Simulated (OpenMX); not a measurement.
# TaAs (I4_1md) in OpenMX: further runs, part 2 of 2

OpenMX 3.8.5.

### Step 5. Single point, PBE, 17.74 Å³/atom (volume scaled by 1.02)

TaAs.dat reads:

```
System.CurrrentDirectory             ./
System.Name                          TaAs
DATA.PATH                            ./DFT_DATA13
level.of.stdout                      1
level.of.fileout                     0
Species.Number                       2
<Definition.of.Atomic.Species
  Ta  Ta7.0-s3p2d2           Ta_PBE13
  As  As7.0-s3p2d1           As_PBE13
Definition.of.Atomic.Species>

Atoms.Number                         4
Atoms.SpeciesAndCoordinates.Unit     FRAC
<Atoms.SpeciesAndCoordinates
    1  Ta    0.4999673000    0.4999673000    0.0000000000   6.500  6.500
    2  Ta    0.2499673000    0.7499673000    0.5000000000   6.500  6.500
    3  As    0.0826321200    0.0826321200    0.0000000000   7.500  7.500
    4  As    0.8326321200    0.3326321200    0.5000000000   7.500  7.500
Atoms.SpeciesAndCoordinates>

Atoms.UnitVectors.Unit               Ang
<Atoms.UnitVectors
    -1.7332164320    1.7332164320    5.9068032086
     1.7332164320   -1.7332164320    5.9068032086
     1.7332164320    1.7332164320   -5.9068032086
Atoms.UnitVectors>

scf.XcType                           GGA-PBE
scf.SpinPolarization                 off
scf.ElectronicTemperature            580.226
scf.maxIter                          100
scf.EigenvalueSolver                 band
scf.Kgrid                            11 11 11
scf.Mixing.Type                      rmm-diisk
scf.Init.Mixing.Weight               0.05
scf.Min.Mixing.Weight                0.001
scf.Max.Mixing.Weight                0.3
scf.Mixing.History                   25
scf.Mixing.StartPulay                8
scf.criterion                        1.0e-8
MD.Type                              nomd
scf.Ngrid                            45 45 32
scf.energycutoff                     500.0
```

Launch:

```
$ openmx TaAs.dat -nt 1 > TaAs.std
```

Run time: 3.8 min. Hardware: 1 thread of Arm Neoverse V1, shared host; peak memory 0.7 GiB.

The run converged. Its results:

```
Free energy            : -9523.2052 eV
Band gap on the k mesh : none (metal or under the smearing width)
Mulliken charges       : Ta +0.32; As -0.32 e
```

Caveat: the basis has few d functions beyond the semicore shells, which can make volumes several per cent too large; Mulliken charges move with the basis; the real-space grid is too coarse here: the forces don't sum to zero and aren't listed, and the energy moves when atoms move against the grid; the basis of atomic orbitals isn't converged, which shifts pressures, moduli and gaps.

### Step 6. Single point, PBE, 16.70 Å³/atom (volume scaled by 0.96)

Edit TaAs.dat of step 5 so:

```diff
@@ -22,5 +22,5 @@
 <Atoms.UnitVectors
-    -1.7332164320    1.7332164320    5.9068032086
-     1.7332164320   -1.7332164320    5.9068032086
-     1.7332164320    1.7332164320   -5.9068032086
+    -1.6985427614    1.6985427614    5.7886353071
+     1.6985427614   -1.6985427614    5.7886353071
+     1.6985427614    1.6985427614   -5.7886353071
 Atoms.UnitVectors>
```

Potentials or basis: OpenMX 2013 PBE set, Ta7.0-s3p2d2, As7.0-s3p2d1, fixed grid of 45 × 45 × 32 points.

Launch:

```
$ openmx TaAs.dat -nt 1 > TaAs.std
```

Run time: 4 min. Hardware: 1 thread of Arm Neoverse V1, shared host; peak memory 0.74 GiB.

It converged, with:

```
Free energy            : -9522.7882 eV
Band gap on the k mesh : none (metal or under the smearing width)
Mulliken charges       : Ta +0.30; As -0.30 e
```

Caveat: the basis has few d functions beyond the semicore shells, which can make volumes several per cent too large; Mulliken charges move with the basis; the real-space grid is too coarse here: the forces don't sum to zero and aren't listed, and the energy moves when atoms move against the grid; the basis of atomic orbitals isn't converged, which shifts pressures, moduli and gaps.

### Step 7. Single point, PBE, 18.09 Å³/atom (volume scaled by 1.04)

Edit TaAs.dat of step 6 so:

```diff
@@ -22,5 +22,5 @@
 <Atoms.UnitVectors
-    -1.6985427614    1.6985427614    5.7886353071
-     1.6985427614   -1.6985427614    5.7886353071
-     1.6985427614    1.6985427614   -5.7886353071
+    -1.7444713995    1.7444713995    5.9451601484
+     1.7444713995   -1.7444713995    5.9451601484
+     1.7444713995    1.7444713995   -5.9451601484
 Atoms.UnitVectors>
```

Launch:

```
$ openmx TaAs.dat -nt 1 > TaAs.std
```

Run time: 3.7 min. Hardware: 1 thread of Arm Neoverse V1, shared host; peak memory 0.69 GiB.

It converged, with:

```yaml
Free_energy: -9523.2751 eV
Band_gap_on_the_k_mesh: none (metal or under the smearing width)
Mulliken_charges: Ta +0.32; As -0.32 e
```

Caveat: the basis has few d functions beyond the semicore shells, which can make volumes several per cent too large; Mulliken charges move with the basis; the real-space grid is too coarse here: the forces don't sum to zero and aren't listed, and the energy moves when atoms move against the grid; the basis of atomic orbitals isn't converged, which shifts pressures, moduli and gaps.

### Step 8. Single point, PBE, 16.35 Å³/atom (volume scaled by 0.94)

Edit TaAs.dat of step 7 so:

```diff
@@ -22,5 +22,5 @@
 <Atoms.UnitVectors
-    -1.7444713995    1.7444713995    5.9451601484
-     1.7444713995   -1.7444713995    5.9451601484
-     1.7444713995    1.7444713995   -5.9451601484
+    -1.6866644514    1.6866644514    5.7481540155
+     1.6866644514   -1.6866644514    5.7481540155
+     1.6866644514    1.6866644514   -5.7481540155
 Atoms.UnitVectors>
```

Launch:

```
$ openmx TaAs.dat -nt 1 > TaAs.std
```

It took 4.2 min on 1 thread of Arm Neoverse V1, shared host; peak memory 0.75 GiB.

It converged, with:

```yaml
Free_energy: -9522.5676 eV
Band_gap_on_the_k_mesh: none (metal or under the smearing width)
Mulliken_charges: Ta +0.29; As -0.29 e
```

Caveat: the basis has few d functions beyond the semicore shells, which can make volumes several per cent too large; Mulliken charges move with the basis; the real-space grid is too coarse here: the forces don't sum to zero and aren't listed, and the energy moves when atoms move against the grid; the basis of atomic orbitals isn't converged, which shifts pressures, moduli and gaps.

### Step 9. Single point, PBE, 18.44 Å³/atom (volume scaled by 1.06)

Edit TaAs.dat of step 8 so:

```diff
@@ -22,5 +22,5 @@
 <Atoms.UnitVectors
-    -1.6866644514    1.6866644514    5.7481540155
-     1.6866644514   -1.6866644514    5.7481540155
-     1.6866644514    1.6866644514   -5.7481540155
+    -1.7555829819    1.7555829819    5.9830284314
+     1.7555829819   -1.7555829819    5.9830284314
+     1.7555829819    1.7555829819   -5.9830284314
 Atoms.UnitVectors>
```

Potentials or basis: OpenMX 2013 PBE set, Ta7.0-s3p2d2, As7.0-s3p2d1, fixed grid of 45 × 45 × 32 points.

Launch:

```
$ openmx TaAs.dat -nt 1 > TaAs.std
```

Run time: 3.8 min. Hardware: 1 thread of Arm Neoverse V1, shared host; peak memory 0.68 GiB.

Results (log left out):

| Item | Value |
| --- | --- |
| Free energy | -9523.3156 eV |
| Band gap on the k mesh | none (metal or under the smearing width) |
| Mulliken charges | Ta +0.33; As -0.33 e |

Caveat: the basis has few d functions beyond the semicore shells, which can make volumes several per cent too large; Mulliken charges move with the basis; the real-space grid is too coarse here: the forces don't sum to zero and aren't listed, and the energy moves when atoms move against the grid; the basis of atomic orbitals isn't converged, which shifts pressures, moduli and gaps.

### Step 10. Equation of state, PBE

This step only gathers the single runs of the series.

Results (log left out):

| Property | Result |
| --- | --- |
| Equilibrium volume | 18.81 Å³/atom (rough: see the caveat) |
| Bulk modulus at fixed shape and positions | 150 GPa (rough) |

Energy against volume, from the lowest point:
| volume (Å³/atom) | energy (meV/atom) |
| --- | --- |
| 16.353 | 186.98 |
| 16.700 | 131.84 |
| 17.048 | 87.57 |
| 17.396 | 53.14 |
| 17.744 | 27.58 |
| 18.092 | 10.11 |
| 18.440 | 0.00 |

Caveat: the basis has few d functions beyond the semicore shells, which can make volumes several per cent too large; the minimum lies near or beyond the end of the volumes run; volumes in these bases differ from converged ones by about 1 %, for some elements by several; the cell was scaled at fixed shape and fractional positions, which overstates the stiffness of a crystal with free parameters, most of all of layers and chains; the basis of atomic orbitals isn't converged, which shifts pressures, moduli and gaps. The run has no spin-orbit coupling, so splittings on Ta are missing.
